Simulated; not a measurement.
**TiCo3: symmetry broken, then relaxed and further scans**

Aim: for TiCo3, relax the cell and disturb the structure and relax it again.

Computed with an electronic-structure code (DFT PBEsol, scalar-relativistic, plane waves, PAW, unless a step's input says otherwise).

### 1 The structure to begin with

The structure is hexagonal, space group P6_3/mmc (No. 194). The conventional cell has a = 5.039 Å, b = 5.039 Å, c = 4.239 Å, α = 90.00°, β = 90.00°, γ = 120.00°. Around Ti (site symmetry -6m2) lie 12 Co at 2.52 to 2.60 Å. Co (site symmetry mm2) has 8 Co at 2.44 to 2.60 Å and 4 Ti at 2.52 to 2.60 Å in its first shell of neighbours.

As a file:

```cif
data_structure
_symmetry_space_group_name_H-M 'P6_3/mmc'
_symmetry_Int_Tables_number 194
_cell_length_a 5.0390
_cell_length_b 5.0390
_cell_length_c 4.2385
_cell_angle_alpha 90.000
_cell_angle_beta 90.000
_cell_angle_gamma 120.000
_cell_volume 93.20
loop_
_atom_site_label
_atom_site_type_symbol
_atom_site_symmetry_multiplicity
_atom_site_Wyckoff_symbol
_atom_site_fract_x
_atom_site_fract_y
_atom_site_fract_z
_atom_site_occupancy
Ti1 Ti 2 c 0.33333 0.66667 0.25000 1
Co1 Co 6 h 0.83837 0.16163 0.25000 1
```

The structure comes from the Materials Project (structure only).

### 2 Probe: one point at the start

The input, input.yaml:

```yaml
crystal:
  lattice:
    - [5.0389678942, 0.0, 0.0]
    - [-2.5194839471, 4.3638742052, 0.0]
    - [0.0, 0.0, 4.23854778]
  atoms:
    - { symbol: Ti, position: [0.33333333, 0.66666667, 0.25], spin: -1.0 }
    - { symbol: Ti, position: [0.66666667, 0.33333333, 0.75], spin: -1.0 }
    - { symbol: Co, position: [0.83837288, 0.16162711, 0.25], spin: 3.0 }
    - { symbol: Co, position: [0.83837288, 0.67674577, 0.25], spin: 3.0 }
    - { symbol: Co, position: [0.32325423, 0.16162711, 0.25], spin: 3.0 }
    - { symbol: Co, position: [0.16162711, 0.83837288, 0.75], spin: 3.0 }
    - { symbol: Co, position: [0.16162711, 0.32325423, 0.75], spin: 3.0 }
    - { symbol: Co, position: [0.67674577, 0.83837288, 0.75], spin: 3.0 }
basis:
  ecutwfc: 420
kpoints:
  mp_grid: { grid: [6, 6, 4] }
hamiltonian:
  xc: pbesol
scf:
  occupations: { method: gaussian, width: 0.1 }
  lower_state_search: "off"
output:
  forces: true
  stress: true
  eigenvalues: true
  populations: true
magnetization:
  spin_polarized: true
```

Started as:

```sh
dft run input.yaml --threads 2 --pin off --max-ram 5120MiB --backend cpu --events-out ev --progress --plain --runs-dir out
```

The log of the run:

```text
Warning: RAYON_NUM_THREADS=2 ignored (pool sized by the plan → 2); use --threads N
Engine: dft, x86_64-unknown-linux-gnu
Pseudopotentials: kind: paw
Pseudopotential: Ti, paw, valence charge 12, recommended cutoff 420 eV (normal), Ti.paw
Pseudopotential: Co, paw, valence charge 17, recommended cutoff 420 eV (normal), Co.paw
Functional definition: PBEsol
  exchange = pbesol_x
  correlation = pbesol_c
Crystal: 8 atoms, lattice volume = 93.203 Å³
Basis set: ecut = 420 eV, 1821 PW (Γ), exchange–correlation on 72×72×60 points (8 copies of the dense FFT grid, shifted against one another)
Bands: 88, of which v1, the nominal top of the filled ones, is band 63 counted from 1 (62 counted from 0)
Symmetry: 24 space group operations
Space group: P63/mmc (ITA 194), of the structure as read, at distance tolerance 4.5e-5 Å
Magnetic group: BNS 194.263 (UNI 1493), of the structure as read, at distance tolerance 4.5e-5 Å
k-points: 21 of 144
Non-local potential: Ti, projectors of the file, l = 0: 3, l = 1: 2, l = 2: 3, l = 3: 1
Non-local potential: Co, projectors of the file, l = 0: 3, l = 1: 2, l = 2: 3, l = 3: 1
PAW form: soft (Blöchl's): semilocal exchange-correlation on the pseudo side does not see the compensation charge
PAW frozen core: Ti, regenerated for the run's functional, and the local potential with it (the file was generated under x = pbe(κ = 0.804, μ = 0.2195149727645171), c = pbe(β = 0.06672455060314922))
PAW frozen core: Co, regenerated for the run's functional, and the local potential with it (the file was generated under x = pbe(κ = 0.804, μ = 0.2195149727645171), c = pbe(β = 0.06672455060314922))
PAW one-centre angular grid: Ti, 590 points (default); XC on 64 Gauss nodes
PAW one-centre angular grid: Co, 590 points (default); XC on 64 Gauss nodes
Initial density: superposition of atomic densities (chi_scale 0.1, normalization cell)
Starting moments: Σ|m| = 20 μB on 8 of 8 sites
Initial wavefunctions: pseudopotential atomic-orbital guess
Functional: x = pbesol(κ = 0.804, μ = 0.12345679012345678), c = pbesol(β = 0.046)
SCF iter   1: F=—  HF=-35505.517258 eV  |F-HF|=—  |Δ(HF+E_count)|=         —  Δρ=1.49e-1 (↑1.49e-1 ↓1.41e-1)  dr2=5.79e0  dr2_m=1.69e1  M=7.378 μB ∫|m|=10.514 μB  β_m=0.30  ethr=3.10e-3  ⟨swp⟩=5.1  Hψ=11105  notcnv=0  defer=83
preconditioner: auto → Kerker (q_TF=auto, 2.869 Å⁻¹)  [metal: Δε(μ)=0.008 eV  Ē_g=12.677 eV  σ=0.100 eV  W_gap=0.04  n_scr=26 (ndim 8)  ℏωp=33.1 eV  f_vac=0.000  D(μ)=8.81/eV (n_scr^D=130)]
spin=Collinear: Kerker preconditioning applied to the charge; magnetization (m = ρ↑ − ρ↓) channel mixes plain (no charge-response kernel on spin).
SCF iter   2: F=—  HF=-35506.119420 eV  |F-HF|=—  |Δ(HF+E_count)|=   6.02e-1  Δρ=1.15e-1 (↑1.15e-1 ↓9.95e-2)  dr2=1.92e0  dr2_m=9.50e0  M=6.938 μB ∫|m|=10.359 μB  β_m=0.30  ethr=3.10e-3  ⟨swp⟩=2.0  Hψ=4725  notcnv=0  defer=554
SCF iter   3: F=—  HF=-35506.491893 eV  |F-HF|=—  |Δ(HF+E_count)|=   3.72e-1  Δρ=8.07e-2 (↑8.07e-2 ↓7.58e-2)  dr2=7.82e-2  dr2_m=5.20e0  M=6.585 μB ∫|m|=10.327 μB  β_m=0.30  ethr=1.53e-3  ⟨swp⟩=2.7  Hψ=5585  notcnv=0  defer=554
SCF iter   4: F=—  HF=-35506.959475 eV  |F-HF|=—  |Δ(HF+E_count)|=   4.68e-1  Δρ=6.89e-2 (↑5.99e-2 ↓6.89e-2)  dr2=1.74e-1  dr2_m=3.52e0  M=6.291 μB ∫|m|=9.802 μB  β_m=0.30  ethr=6.21e-5  ⟨swp⟩=2.0  Hψ=6335  notcnv=0  defer=551
SCF iter   5: F=—  HF=-35507.268462 eV  |F-HF|=—  |Δ(HF+E_count)|=   3.09e-1  Δρ=5.43e-2 (↑5.43e-2 ↓4.00e-2)  dr2=4.69e-1  dr2_m=1.84e0  M=6.178 μB ∫|m|=9.844 μB  β_m=0.30  ethr=6.21e-5  ⟨swp⟩=2.2  Hψ=5330  notcnv=0  defer=551
SCF iter   6: F=—  HF=-35507.386967 eV  |F-HF|=—  |Δ(HF+E_count)|=   1.19e-1  Δρ=4.18e-2 (↑3.88e-2 ↓4.18e-2)  dr2=1.21e-2  dr2_m=1.39e0  M=6.013 μB ∫|m|=9.346 μB  β_m=0.30  ethr=6.21e-5  ⟨swp⟩=2.0  Hψ=5469  notcnv=0  defer=552
SCF iter   7: F=—  HF=-35507.485124 eV  |F-HF|=—  |Δ(HF+E_count)|=   9.82e-2  Δρ=3.54e-2 (↑3.08e-2 ↓3.54e-2)  dr2=2.42e-2  dr2_m=9.35e-1  M=5.886 μB ∫|m|=9.076 μB  β_m=0.30  ethr=9.63e-6  ⟨swp⟩=2.1  Hψ=4680  notcnv=0  defer=552
Mixer restart at iter 7: flushing history
spin-set hold released at iteration 7 (site moments contracting): the magnetisation degrees of freedom join the quasi-Newton model from the next iteration; the mixer history was flushed
SCF iter   8: F=—  HF=-35507.546724 eV  |F-HF|=—  |Δ(HF+E_count)|=   6.16e-2  Δρ=2.69e-2 (↑2.69e-2 ↓2.59e-2)  dr2=9.66e-4  dr2_m=5.93e-1  M=5.819 μB ∫|m|=8.903 μB  β_m=0.62  ethr=9.63e-6  ⟨swp⟩=1.6  Hψ=4163  notcnv=0  defer=552
SCF iter   9: F=—  HF=-35507.783196 eV  |F-HF|=—  |Δ(HF+E_count)|=   2.36e-1  Δρ=3.39e-2 (↑1.40e-2 ↓3.39e-2)  dr2=1.82e0  dr2_m=8.60e-2  M=5.589 μB ∫|m|=7.858 μB  β_m=0.65  ethr=7.67e-7  ⟨swp⟩=3.4  Hψ=8278  notcnv=0  defer=552
SCF iter  10: F=—  HF=-35507.655665 eV  |F-HF|=—  |Δ(HF+E_count)|=   1.28e-1  Δρ=3.04e-3 (↑2.59e-3 ↓3.04e-3)  dr2=4.58e-3  dr2_m=5.13e-3  M=5.724 μB ∫|m|=7.971 μB  β_m=0.82  ethr=7.67e-7  ⟨swp⟩=3.3  Hψ=8769  notcnv=0  defer=554
SCF iter  11: F=—  HF=-35507.659658 eV  |F-HF|=—  |Δ(HF+E_count)|=   3.99e-3  Δρ=1.53e-3 (↑1.39e-3 ↓1.53e-3)  dr2=6.41e-5  dr2_m=1.80e-3  M=5.734 μB ∫|m|=7.890 μB  β_m=0.91  ethr=7.67e-7  ⟨swp⟩=2.0  Hψ=5460  notcnv=0  defer=554
SCF iter  12: F=—  HF=-35507.660816 eV  |F-HF|=—  |Δ(HF+E_count)|=   1.16e-3  Δρ=5.93e-4 (↑3.76e-4 ↓5.93e-4)  dr2=6.97e-5  dr2_m=1.89e-4  M=5.734 μB ∫|m|=7.782 μB  β_m=0.86  ethr=5.08e-8  ⟨swp⟩=2.8  Hψ=6110  notcnv=0  defer=554
SCF iter  13: F=—  HF=-35507.660899 eV  |F-HF|=—  |Δ(HF+E_count)|=   8.30e-5  Δρ=3.05e-4 (↑7.34e-5 ↓3.05e-4)  dr2=9.47e-5  dr2_m=1.27e-5  M=5.734 μB ∫|m|=7.749 μB  β_m=0.93  ethr=5.08e-8  ⟨swp⟩=2.1  Hψ=4915  notcnv=0  defer=554
SCF iter  14: F=—  HF=-35507.660895 eV  |F-HF|=—  |Δ(HF+E_count)|=   3.42e-6  Δρ=4.63e-5 (↑2.30e-5 ↓4.63e-5)  dr2=2.21e-6  dr2_m=7.00e-7  M=5.734 μB ∫|m|=7.743 μB  β_m=0.86  ethr=5.08e-8  ⟨swp⟩=1.5  Hψ=3776  notcnv=0  defer=554
SCF iter  15: F=—  HF=-35507.660895 eV  |F-HF|=—  |Δ(HF+E_count)|=   1.03e-7  Δρ=9.99e-6 (↑8.88e-6 ↓9.99e-6)  dr2=2.68e-7  dr2_m=1.12e-8  M=5.734 μB ∫|m|=7.742 μB  β_m=0.92  ethr=1.76e-9  ⟨swp⟩=2.0  Hψ=4662  notcnv=0  defer=554
SCF iter  16: F=—  HF=-35507.660895 eV  |F-HF|=—  |Δ(HF+E_count)|=   5.96e-8  Δρ=1.82e-5 (↑1.24e-5 ↓1.82e-5)  dr2=7.19e-7  dr2_m=8.12e-9  M=5.734 μB ∫|m|=7.742 μB  β_m=0.96  ethr=7.94e-11  ⟨swp⟩=8.5  Hψ=14218  notcnv=0  recentre
SCF iter  17: F=-35507.660895 eV  HF=-35507.660895 eV  |F-HF|=4.54e-9  |Δ(HF+E_count)|=   5.10e-8  Δρ=2.28e-6 (↑2.28e-6 ↓9.24e-7)  dr2=5.96e-9  dr2_m=8.13e-10  M=5.734 μB ∫|m|=7.742 μB  ethr=7.94e-11  ⟨swp⟩=2.0  Hψ=10271  notcnv=0
SCF 1 converged in 17 iterations: F = -35507.660895 eV  dr2 = 5.96e-9
SCF converged after 17 iterations
Magnetization: 5.7338 μB (65.8669 up, 60.1331 down)
Absolute magnetization: 7.7429 μB (∫|ρ↑−ρ↓|, with the PAW one-centre terms)
Spin contamination: 0.2815 ħ² per cell (⟨S²⟩ above its minimum at these occupations)
Per-site moments (μB) at R_I (Å): [(-0.30804867559509397, 1.0394454852667743), (-0.3080486755950937, 1.0394454852667743), (1.1175993266722613, 1.007861881101376), (1.1175993266722624, 1.007861881101376), (1.1175993266722635, 1.007861881101376), (1.1175993266722624, 1.007861881101376), (1.117599326672262, 1.007861881101376), (1.1175993266722646, 1.007861881101376)]
Free energy (F): -35507.660895 eV
Harris-Foulkes:  -35507.660895 eV  (|F-HF|=4.54e-9)
Internal energy: -35507.618631 eV  (E = F + TS)
E sigma→0 (E₀):  -35507.639763 eV
Entropy (-TS):   -0.042264 eV (-5.283 meV/atom)
Fermi energy:    17.803058 eV
--- Per-component energies (eV) ---
  E_band       = -1728.471175
  E_kinetic    = 3283.561793
  E_local      = -19261.015048  (includes V_loc(G=0)·N_el)
  E_nonlocal   = 2746.984874
  E_hartree    = 8122.854413
  E_xc         = -1144.824139
  E_vxc        = -1476.650467  (∫ρ·V_xc dr)
  E_paw        = -10941.154556  (= ΣΔE_a)
  E_vpaw       = -3267.051372  (= ΣTr[D̂ρ^β])
  E_aug_tail   = 0.000546  (compensation charges beyond the density's cutoff)
  E_ewald      = -18315.435797
  E_core_change = 1.409284  (= ΣΔE_core)
  E_smearing   = -0.042264  (= −TS)
  E_closure    = -0.000000  (closes the sum)
  Σ components = -35507.660895   (vs F -35507.660895, Δ=0.00e0)
--- Forces (eV/Å), atoms counted from 1 ---
  atom   1  Ti     0.00000000     0.00000000     0.00000000
  atom   2  Ti     0.00000000    -0.00000000     0.00000000
  atom   3  Co    -0.06178676     0.03567260     0.00000000
  atom   4  Co     0.00000000    -0.07134521     0.00000000
  atom   5  Co     0.06178676     0.03567260     0.00000000
  atom   6  Co     0.06178676    -0.03567260     0.00000000
  atom   7  Co    -0.00000000     0.07134521     0.00000000
  atom   8  Co    -0.06178676    -0.03567260     0.00000000
  max |Σ_I F_I| component: 3.47e-17 eV/Å
--- Stress (GPa, compression-positive) ---
       -4.582008       0.000000       0.000000
        0.000000      -4.582008       0.000000
        0.000000       0.000000     -11.791183
  P = ⅓ Tr σ = -6.9851 GPa (-69.851 kbar)
--- Band table (eV; the first three rows and the last of 42) ---
  k-point 0 ↑: bands = ["-77.3612", "-77.3336", "-77.3288", "-77.3288", "-77.3154", "-77.3154", "-40.9018", "-40.8814", "-40.8441", "-40.8318", "-40.8318", "-40.7518", "-40.7518", "-40.7518", "-40.7518", "-40.7442", "-40.7442", "-40.7211", "-40.6586", "-40.6436", "-40.6436", "-40.6297", "-40.6297", "-40.6041", "-38.2891", "-38.2805", "-14.7145", "-14.7145", "-14.6800", "-14.6774", "-14.6774", "-14.6395", "9.6118", "13.2119", "13.6039", "13.6039", "13.7130", "13.7130", "13.8017", "13.8678", "13.9949", "13.9949", "14.1742", "15.5437", "15.5681", "15.5933", "15.5933", "15.8463", "15.8639", "15.8639", "16.0513", "16.0513", "16.3252", "16.3252", "16.4018", "16.4018", "16.4334", "16.4334", "16.7346", "16.7346", "16.8677", "17.4052", "17.4713", "17.6095", "17.7217", "17.8071", "19.1033", "19.1033", "19.4899", "19.4899", "19.8725", "19.8725", "20.1339", "20.1339", "21.4886", "21.4886", "22.0510", "22.9213", "22.9213", "23.1953", "25.5114", "27.3811", "27.3811", "27.9028", "27.9028", "28.9416", "29.4854", "30.4429"]
  k-point 1 ↑: bands = ["-77.3571", "-77.3376", "-77.3268", "-77.3268", "-77.3173", "-77.3173", "-40.8912", "-40.8795", "-40.8360", "-40.8360", "-40.8344", "-40.7905", "-40.7905", "-40.7450", "-40.7346", "-40.7346", "-40.7197", "-40.7197", "-40.6506", "-40.6417", "-40.6417", "-40.6304", "-40.6304", "-40.6121", "-38.2867", "-38.2808", "-14.7083", "-14.7083", "-14.6821", "-14.6821", "-14.6781", "-14.6496", "10.1917", "12.9163", "13.2224", "13.2224", "13.6409", "13.7521", "13.7521", "13.8703", "14.6485", "14.6571", "14.6571", "14.7053", "14.7053", "14.8039", "15.8052", "15.8233", "16.0006", "16.0006", "16.2019", "16.2019", "16.2677", "16.2677", "16.3001", "16.4164", "16.4164", "16.8672", "16.8672", "17.1378", "17.3595", "17.3595", "17.6290", "17.7061", "17.9871", "18.0540", "19.0298", "19.0298", "19.5312", "19.5312", "19.7167", "19.7167", "20.0031", "20.0031", "20.9692", "20.9692", "21.3221", "22.5033", "22.5033", "22.5869", "26.7611", "26.7611", "27.1122", "27.2404", "27.2404", "27.8253", "28.2234", "32.4234"]
  k-point 2 ↑: bands = ["-77.3474", "-77.3474", "-77.3221", "-77.3221", "-77.3221", "-77.3221", "-40.8793", "-40.8793", "-40.8254", "-40.8254", "-40.8254", "-40.8254", "-40.7967", "-40.7967", "-40.7155", "-40.7155", "-40.7155", "-40.7155", "-40.6357", "-40.6357", "-40.6357", "-40.6357", "-40.6314", "-40.6314", "-38.2828", "-38.2828", "-14.6944", "-14.6944", "-14.6944", "-14.6944", "-14.6679", "-14.6679", "11.6744", "11.6744", "13.3598", "13.3598", "13.3598", "13.3598", "13.6868", "13.6868", "14.6405", "14.6405", "14.6490", "14.6490", "14.6490", "14.6490", "15.6607", "15.6607", "16.0798", "16.0798", "16.0798", "16.0798", "16.4263", "16.4263", "16.8050", "16.8050", "16.8050", "16.8050", "17.2068", "17.2068", "17.2068", "17.2068", "17.6681", "17.6681", "19.0557", "19.0557", "19.0968", "19.0968", "19.0968", "19.0968", "19.7497", "19.7497", "19.7497", "19.7497", "20.7028", "20.7028", "21.3918", "21.3918", "21.3918", "21.3918", "26.6007", "26.6007", "26.6007", "26.6007", "27.1597", "27.1597", "32.2061", "32.2061"]
  k-point 20 ↓: bands = ["-76.0145", "-76.0145", "-76.0047", "-76.0047", "-75.9965", "-75.9965", "-39.5627", "-39.5627", "-39.5268", "-39.5268", "-39.5109", "-39.5109", "-39.4494", "-39.4494", "-39.4221", "-39.4221", "-39.4132", "-39.4132", "-39.4118", "-39.4118", "-39.3944", "-39.3944", "-39.3514", "-39.3514", "-38.5573", "-38.5573", "-15.0222", "-15.0222", "-15.0114", "-15.0114", "-14.9496", "-14.9496", "13.3486", "13.3486", "13.7822", "13.7822", "14.0536", "14.0536", "15.4823", "15.4823", "15.5005", "15.5005", "15.8459", "15.8459", "15.8844", "15.8844", "15.8868", "15.8868", "16.2492", "16.2492", "16.3140", "16.3140", "16.5911", "16.5911", "16.6497", "16.6497", "17.5977", "17.5977", "17.7641", "17.7641", "17.8607", "17.8607", "17.9031", "17.9031", "18.6146", "18.6146", "19.0335", "19.0335", "19.4774", "19.4774", "19.9334", "19.9334", "20.2754", "20.2754", "20.7078", "20.7078", "20.8535", "20.8535", "25.1409", "25.1409", "26.7664", "26.7664", "28.2852", "28.2852", "32.3814", "32.3814", "32.5590", "32.5590"]
--- Löwdin populations: 8 sites ---
  site symbol       q [e]    m [muB]
     0     Ti     11.8796    -0.4347
     1     Ti     11.8796    -0.4347
     2     Co     16.7938     1.1272
     3     Co     16.7938     1.1272
     4     Co     16.7938     1.1272
     5     Co     16.7938     1.1272
     6     Co     16.7938     1.1272
     7     Co     16.7938     1.1272
  spilling = 0.011729 (of n_electrons = 126.000000)
```

Wall time 9.7 s (2 threads of Intel Xeon 6975P-C (Granite Rapids), shared host); peak memory 0.64 GiB.

Per atom:

```csv
atom,moment in the atom's sphere (μB),Löwdin electrons
Ti1,-0.31,11.88
Ti2,-0.31,11.88
Co3,1.12,16.79
Co4,1.12,16.79
Co5,1.12,16.79
Co6,1.12,16.79
Co7,1.12,16.79
Co8,1.12,16.79
```

The Löwdin counts miss 1.48 of the 126 electrons, which the atomic orbitals do not span, so they are no charges.

Read-out: pressure -7.0 GPa, largest force 0.07 eV/Å, gap on this mesh none (metal). The gap decides the next run's mesh: 12×12×8 points.

(Continued in part 2 of 4.)
